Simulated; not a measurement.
# CHClNOSn radical: a spread of methods and bases

Aim: run CHClNOSn radical under a spread of inputs, and see what each costs and gives.

The runs use an electronic-structure code, Gaussian basis; the settings change from run to run.

## 1. The relaxed structure

An earlier PBE0-D4 in a triple-zeta def2 set relaxation fixed the geometry. Sn takes a core potential in def2 sets; no spin-orbit term is included.

SMILES `O=C=[N][SnH][Cl]`, 6 atoms, charge 0, spin multiplicity 2.

Atoms are counted from 1 here; the program's logs count them from 0.

Bond lengths: O1–C2 1.165 Å, C2–N3 1.206 Å, N3–Sn4 2.026 Å, Sn4–Cl5 2.339 Å, Sn4–H6 1.730 Å. Angles: O1–C2–N3 176.5°, C2–N3–Sn4 136.5°, N3–Sn4–Cl5 104.8°, N3–Sn4–H6 103.8°, Cl5–Sn4–H6 107.7°.

## 2. B3LYP/def2-TZVP

Set apart from the defaults: coordinates scaled by 0.96, a grid of angular degree 23.

Input file in.yaml:

```yaml
crystal:
  periodic: [false, false, false]
  atoms:
    - {symbol: O, position_ang: [1.142088, -2.177525, -1.205314]}
    - {symbol: C, position_ang: [0.603841, -1.483012, -0.513641]}
    - {symbol: N, position_ang: [0.009215, -0.818775, 0.225117]}
    - {symbol: Sn, position_ang: [0.022650, 1.048248, 0.768810]}
    - {symbol: Cl, position_ang: [-0.451110, 2.194047, -1.102833]}
    - {symbol: H, position_ang: [-1.286364, 1.175576, 1.783508]}
basis:
  gaussian: {orbitals: def2-TZVP, final_grid: {core_spheres: 8, valence_spheres: 7, degree: 23}}
magnetization: {spin_polarized: true, initial_magnetization: 1}
hamiltonian: {xc: {name: B3LYP}}
output: {forces: true}
```

The run is started by

```console
$ dft run in.yaml --threads 4 --pin off --events-out ev --progress --plain --max-ram 10444MiB
```

What it wrote, shortened:

```text
Functional definition: B3LYP
  name "B3LYP"
  cite "Stephens, Devlin, Chabalowski & Frisch, J. Phys. Chem. 98, 11623 (1994) doi:10.1021/j100096a001"
  cite "Becke, Phys. Rev. A 38, 3098 (1988) doi:10.1103/PhysRevA.38.3098"
  cite "Lee, Yang & Parr, Phys. Rev. B 37, 785 (1988) doi:10.1103/PhysRevB.37.785"
  cite "Vosko, Wilk & Nusair, Can. J. Phys. 58, 1200 (1980) doi:10.1139/p80-159"
[...]
1225 factors; their error is unknown
[...]
mean field -22949.50298193 eV, -843.3786788542 hartree, gradient 6.7e-5 eV, S^2 0.752619; 0 other end points of the search recorded, 0 dependent functions left out
[...]
reference -22949.50324844 eV, -843.3786886481 hartree; 31, 30 occupied and 155, 156 virtual orbitals, 1225 factors
Total energy: -22949.50324844 eV, -843.3786886481 hartree
Atom 0 at     1.142088    -2.177525    -1.205314 Å, force     3.003894    -3.763532    -3.836054 eV/Å
Atom 1 at     0.603841    -1.483012    -0.513641 Å, force    -0.221911     0.213667     0.268229 eV/Å
Atom 2 at     0.009215    -0.818775     0.225117 Å, force    -2.640143     1.474612     2.866652 eV/Å
Atom 3 at     0.022650     1.048248     0.768810 Å, force     1.090242     0.903029     1.677866 eV/Å
Atom 4 at    -0.451110     2.194047    -1.102833 Å, force    -0.404594     1.047853    -1.669069 eV/Å
Atom 5 at    -1.286364     1.175576     1.783508 Å, force    -0.827488     0.124371     0.692375 eV/Å
Dipole moment:     0.040270     0.255033     0.503934 e Å
```

Run time: 2.4 s. Hardware: 4 threads of INTEL XEON PLATINUM 8581C at 2.10GHz, shared host; peak memory 0.59 GiB.

Largest force 6.157 eV/Å, dipole 2.72 D, ⟨S²⟩ 0.753.

## 3. HF/def2-TZVPD

This run has multiplicity 4, atoms shaken by 0.15 Å, a point charge of 2.00 e beside it.

Input file in.yaml:

```yaml
crystal:
  periodic: [false, false, false]
  atoms:
    - {symbol: O, position_ang: [1.189838, -2.416606, -1.030694]}
    - {symbol: C, position_ang: [0.652758, -1.134138, -0.586769]}
    - {symbol: N, position_ang: [0.033270, -0.764607, 0.102561]}
    - {symbol: Sn, position_ang: [-0.013411, 0.961947, 0.844991]}
    - {symbol: Cl, position_ang: [-0.349455, 2.383178, -1.325254]}
    - {symbol: H, position_ang: [-1.403248, 1.101292, 1.768408]}
basis:
  gaussian: {orbitals: def2-TZVPD, point_charges: [{charge: 2.00, position_ang: [4.112, 0.409, 0.393]}]}
magnetization: {spin_polarized: true, initial_magnetization: 3}
hamiltonian: {xc: {name: HF}}
```

The command is unchanged.

What it wrote, shortened:

```text
Functional definition: HF
  name "HF"
  cite "Fock, Z. Phys. 61, 126 (1930) doi:10.1007/BF01340294"
  parent pbe
[...]
1619 factors; their error is unknown
[...]
mean field -22873.48864251 eV, -840.5852034048 hartree, gradient 1.9e-6 eV, S^2 3.807198; 7 other end points of the search recorded, 0 dependent functions left out
reference -22873.48864251 eV, -840.5852034048 hartree; 32, 29 occupied and 193, 196 virtual orbitals, 1619 factors
Total energy: -22873.48864251 eV, -840.5852034048 hartree
```

Run time: 69 s. Hardware: 4 threads of INTEL XEON PLATINUM 8581C at 2.10GHz, shared host; peak memory 1.1 GiB.

⟨S²⟩ 3.807.

## 4. SVWN5/def2-SVP

Options: high accuracy, the search for lower states set to full.

Input file in.yaml:

```yaml
crystal:
  periodic: [false, false, false]
  atoms:
    - {symbol: O, position_ang: [1.189676, -2.268255, -1.255535]}
    - {symbol: C, position_ang: [0.629001, -1.544805, -0.535043]}
    - {symbol: N, position_ang: [0.009599, -0.852890, 0.234496]}
    - {symbol: Sn, position_ang: [0.023594, 1.091926, 0.800844]}
    - {symbol: Cl, position_ang: [-0.469906, 2.285466, -1.148784]}
    - {symbol: H, position_ang: [-1.339963, 1.224558, 1.857821]}
basis:
  gaussian: {orbitals: def2-SVP}
magnetization: {spin_polarized: true, initial_magnetization: 1}
hamiltonian: {xc: {name: SVWN5}}
accuracy: high
scf: {lower_state_search: full}
output: {forces: true}
```

Same command.

What it wrote, shortened:

```text
Functional definition: SVWN5
  name "SVWN5"
  cite "Dirac, Proc. Camb. Phil. Soc. 26, 376 (1930) doi:10.1017/S0305004100016108"
  cite "Slater, Phys. Rev. 81, 385 (1951) doi:10.1103/PhysRev.81.385"
  cite "Vosko, Wilk & Nusair, Can. J. Phys. 58, 1200 (1980) doi:10.1139/p80-159"
[...]
2013 factors; integrals over basis functions are off by at most 3.6e-9 eV
[...]
mean field -22852.62533526 eV, -839.8184910050 hartree, gradient 2.1e-8 eV, S^2 0.751181; 5 other end points of the search recorded, 0 dependent functions left out
[...]
reference -22852.62533822 eV, -839.8184911138 hartree; 31, 30 occupied and 60, 61 virtual orbitals, 2013 factors
Total energy: -22852.62533822 eV, -839.8184911138 hartree
Atom 0 at     1.189676    -2.268255    -1.255535 Å, force     0.464964    -0.612728    -0.598768 eV/Å
Atom 1 at     0.629001    -1.544805    -0.535043 Å, force     0.071732    -0.154334    -0.116590 eV/Å
Atom 2 at     0.009599    -0.852890     0.234496 Å, force    -0.521472     0.465682     0.576542 eV/Å
Atom 3 at     0.023594     1.091926     0.800844 Å, force     0.306887     0.172526     0.247435 eV/Å
Atom 4 at    -0.469906     2.285466    -1.148784 Å, force    -0.085516     0.137193    -0.242774 eV/Å
Atom 5 at    -1.339963     1.224558     1.857821 Å, force    -0.236595    -0.008338     0.134155 eV/Å
Dipole moment:     0.021330     0.266900     0.505317 e Å
```

Wall time 3.3 s (4 threads of INTEL XEON PLATINUM 8581C at 2.10GHz, shared host); peak memory 0.29 GiB.

Largest force 0.975 eV/Å, dipole 2.75 D, ⟨S²⟩ 0.751.

## 5. CAM-B3LYP/x2c-TZVPPall

This run has finite nuclei, a point charge of -1.00 e beside it, D4 dispersion, the search for lower states set to light.

Changes to in.yaml since step 4:

```diff
@@ -10,7 +10,5 @@
 basis:
-  gaussian: {orbitals: def2-SVP}
+  gaussian: {orbitals: x2c-TZVPPall, nuclear_model: gaussian, point_charges: [{charge: -1.00, position_ang: [5.011, -0.414, -0.818]}]}
 magnetization: {spin_polarized: true, initial_magnetization: 1}
-hamiltonian: {xc: {name: SVWN5}}
-accuracy: high
-scf: {lower_state_search: full}
-output: {forces: true}
+hamiltonian: {xc: {name: CAM-B3LYP}, dispersion: d4}
+scf: {lower_state_search: light}
```

Same command.

What it wrote, shortened:

```text
Functional definition: CAM-B3LYP
  name "CAM-B3LYP"
  cite "Yanai, Tew & Handy, Chem. Phys. Lett. 393, 51 (2004) doi:10.1016/j.cplett.2004.06.011"
  cite "Iikura, Tsuneda, Yanai & Hirao, J. Chem. Phys. 115, 3540 (2001) doi:10.1063/1.1383587"
  cite "Becke, Phys. Rev. A 38, 3098 (1988) doi:10.1103/PhysRevA.38.3098"
  cite "Lee, Yang & Parr, Phys. Rev. B 37, 785 (1988) doi:10.1103/PhysRevB.37.785"
  cite "Vosko, Wilk & Nusair, Can. J. Phys. 58, 1200 (1980) doi:10.1139/p80-159"
[...]
  # Exact exchange under (alpha + beta erf(omega r))/r, Becke's under what is left of 1/r.
[...]
1483 factors; their error is unknown
258 factors; integrals over basis functions are off by at most 1.1e-5 eV
[...]
mean field -185236.63108200 eV, -6807.3206343655 hartree, gradient 6.7e-5 eV, S^2 0.755394; 0 other end points of the search recorded, 0 dependent functions left out
reference -185236.63120601 eV, -6807.3206389225 hartree; 45, 44 occupied and 164, 165 virtual orbitals, 1483 factors
Total energy: -185236.78275013 eV, -6807.3262080663 hartree
Relativity: scalar
```

Wall time 4.8 s (4 threads of INTEL XEON PLATINUM 8581C at 2.10GHz, shared host); peak memory 1.1 GiB.

⟨S²⟩ 0.755.

## 6. LC-wPBE/def2-TZVP

Set apart from the defaults: high accuracy.

Changes to in.yaml since step 5:

```diff
@@ -10,5 +10,6 @@
 basis:
-  gaussian: {orbitals: x2c-TZVPPall, nuclear_model: gaussian, point_charges: [{charge: -1.00, position_ang: [5.011, -0.414, -0.818]}]}
+  gaussian: {orbitals: def2-TZVP}
 magnetization: {spin_polarized: true, initial_magnetization: 1}
-hamiltonian: {xc: {name: CAM-B3LYP}, dispersion: d4}
-scf: {lower_state_search: light}
+hamiltonian: {xc: {name: LC-wPBE}}
+accuracy: high
+output: {forces: true}
```

Launched as before.

What it wrote, shortened:

```text
Functional definition: LC-wPBE
  name "LC-wPBE"
  cite "Vydrov & Scuseria, J. Chem. Phys. 125, 234109 (2006) doi:10.1063/1.2409292"
  cite "Heyd & Scuseria, J. Chem. Phys. 120, 7274 (2004) doi:10.1063/1.1668634"
  cite "Ernzerhof & Perdew, J. Chem. Phys. 109, 3313 (1998) doi:10.1063/1.476928"
  cite "Perdew, Burke & Ernzerhof, Phys. Rev. Lett. 77, 3865 (1996) doi:10.1103/PhysRevLett.77.3865"
  parent pbe
[...]
3201 factors; integrals over basis functions are off by at most 3.3e-8 eV
684 factors; integrals over basis functions are off by at most 1.8e-9 eV
[...]
mean field -22941.84393337 eV, -843.0972140112 hartree, gradient 4.5e-8 eV, S^2 0.756956; 0 other end points of the search recorded, 0 dependent functions left out
[...]
reference -22941.84393337 eV, -843.0972140112 hartree; 31, 30 occupied and 155, 156 virtual orbitals, 3201 factors
Total energy: -22941.84393337 eV, -843.0972140112 hartree
Atom 0 at     1.189676    -2.268255    -1.255535 Å, force    -0.111065     0.168859     0.148691 eV/Å
Atom 1 at     0.629001    -1.544805    -0.535043 Å, force    -0.120371     0.015542     0.118572 eV/Å
Atom 2 at     0.009599    -0.852890     0.234496 Å, force     0.294893     0.131433    -0.202063 eV/Å
Atom 3 at     0.023594     1.091926     0.800844 Å, force    -0.436923    -0.144904    -0.222612 eV/Å
Atom 4 at    -0.469906     2.285466    -1.148784 Å, force     0.101416    -0.187742     0.320270 eV/Å
Atom 5 at    -1.339963     1.224558     1.857821 Å, force     0.272050     0.016812    -0.162857 eV/Å
Dipole moment:     0.059241     0.326382     0.649986 e Å
```

Wall time 9.5 s (4 threads of INTEL XEON PLATINUM 8581C at 2.10GHz, shared host); peak memory 1.2 GiB.

Largest force 0.511 eV/Å, dipole 3.51 D, ⟨S²⟩ 0.757.

## 7. BCCD(T)/def2-SVP

Changes to in.yaml since step 6:

```diff
@@ -10,6 +10,5 @@
 basis:
-  gaussian: {orbitals: def2-TZVP}
+  gaussian: {orbitals: def2-SVP}
 magnetization: {spin_polarized: true, initial_magnetization: 1}
-hamiltonian: {xc: {name: LC-wPBE}}
-accuracy: high
-output: {forces: true}
+hamiltonian: {xc: {name: HF}}
+correlation: {method: bccd_t}
```

Same command.

What it wrote, shortened:

```text
Functional definition: HF
  name "HF"
  cite "Fock, Z. Phys. 61, 126 (1930) doi:10.1007/BF01340294"
  parent pbe
[...]
965 factors; integrals over basis functions are off by at most 5.5e-4 eV
[...]
mean field -22867.92057021 eV, -840.3805805220 hartree, gradient 3.8e-6 eV, S^2 0.759915; 0 other end points of the search recorded, 0 dependent functions left out
12 core orbitals not correlated: weight in the atoms' cores, before any rotation towards them, 1.000 or more for the frozen orbitals, at most 0.000 for the correlated occupied ones
reference -22867.92057021 eV, -840.3805805220 hartree; 19, 18 occupied and 60, 61 virtual orbitals, 965 factors
second order -18.41184838 eV of doubles, -0.00000000 eV of singles
cycle   1  -18.23155933 eV  change    1.8e-1 eV  update   1.3e-1
[...]
cycle  12  -18.92052392 eV  change   -2.2e-5 eV  update   1.4e-5
perturbative correction -0.77747147 eV, -0.0285715496 hartree
Total energy: -22887.61856560 eV, -841.1044685008 hartree
```

Wall time 12 s (4 threads of INTEL XEON PLATINUM 8581C at 2.10GHz, shared host); peak memory 0.99 GiB.

⟨S²⟩ 0.760.

## 8. PBE0/STO-3G

This run has charge +1, multiplicity 1, high accuracy.

Changes to in.yaml since step 7:

```diff
@@ -10,5 +10,6 @@
 basis:
-  gaussian: {orbitals: def2-SVP}
-magnetization: {spin_polarized: true, initial_magnetization: 1}
-hamiltonian: {xc: {name: HF}}
-correlation: {method: bccd_t}
+  gaussian: {orbitals: STO-3G}
+total_charge: 1
+hamiltonian: {xc: {name: PBE0}}
+accuracy: high
+output: {forces: true}
```

Same command.

What it wrote, shortened:

```text
Functional definition: PBE0
  name "PBE0"
  cite "Adamo & Barone, J. Chem. Phys. 110, 6158 (1999) doi:10.1063/1.478522"
  cite "Perdew, Burke & Ernzerhof, Phys. Rev. Lett. 77, 3865 (1996) doi:10.1103/PhysRevLett.77.3865"
  parent pbe
[...]
1004 factors; integrals over basis functions are off by at most 2.5e-8 eV
[...]
mean field -179219.23164488 eV, -6586.1852837912 hartree, gradient 5.6e-8 eV, S^2 0.000000; 0 other end points of the search recorded, 0 dependent functions left out
[...]
reference -179219.23164632 eV, -6586.1852838440 hartree; 44, 44 occupied and 8, 8 virtual orbitals, 1004 factors
Total energy: -179219.23164632 eV, -6586.1852838440 hartree
Atom 0 at     1.189676    -2.268255    -1.255535 Å, force     2.829854    -3.928702    -3.743748 eV/Å
Atom 1 at     0.629001    -1.544805    -0.535043 Å, force     0.495767     0.134383    -0.353949 eV/Å
Atom 2 at     0.009599    -0.852890     0.234496 Å, force    -2.617511     6.203949     4.762734 eV/Å
Atom 3 at     0.023594     1.091926     0.800844 Å, force    -2.637407    -2.386628    -1.341279 eV/Å
Atom 4 at    -0.469906     2.285466    -1.148784 Å, force     0.639186    -0.271420     0.789456 eV/Å
Atom 5 at    -1.339963     1.224558     1.857821 Å, force     1.290110     0.248419    -0.113214 eV/Å
Dipole moment:     0.383160     0.040108     0.761088 e Å
```

Run time: 1.4 s. Hardware: 4 threads of INTEL XEON PLATINUM 8581C at 2.10GHz, shared host.

Largest force 8.248 eV/Å.

## 9. All runs side by side

```csv
level,charge,multiplicity,geometry,functions,energy (eV),time
B3LYP/def2-TZVP,0,2,scaled,186,-22949.503,2.4 s
HF/def2-TZVPD,0,4,"shaken, point charge",225,-22873.489,69 s
SVWN5/def2-SVP,0,2,relaxed,91,-22852.625,3.3 s
CAM-B3LYP/x2c-TZVPPall,0,2,"relaxed, point charge",209,-185236.783,4.8 s
LC-wPBE/def2-TZVP,0,2,relaxed,186,-22941.844,9.5 s
BCCD(T)/def2-SVP,0,2,relaxed,91,-22887.619,12 s
PBE0/STO-3G,1,1,relaxed,52,-179219.232,1.4 s
```

## 10. Results

```
                                         quantity                value
                                             runs                    7
                                         quickest   PBE0/STO-3G, 1.4 s
                                          slowest  HF/def2-TZVPD, 69 s
spread of total energies, same state and geometry              89.2 eV
                  dipole, same state and geometry       2.75 to 3.51 D
```

In words: HF/def2-TZVPD took 49 times as long as PBE0/STO-3G. The jobs differ in tasks and options as well as level. At the PBE0-D4/def2-TZVP geometry and in the same state, the sound runs without point charges leave forces up to 0.97 eV/Å (SVWN5/def2-SVP), against 6.2 eV/Å where the atoms were moved.

Hardware for the timed runs behind this: 4 threads of Intel Xeon Platinum 8581C. The machines were shared with other jobs. The program was a development build.
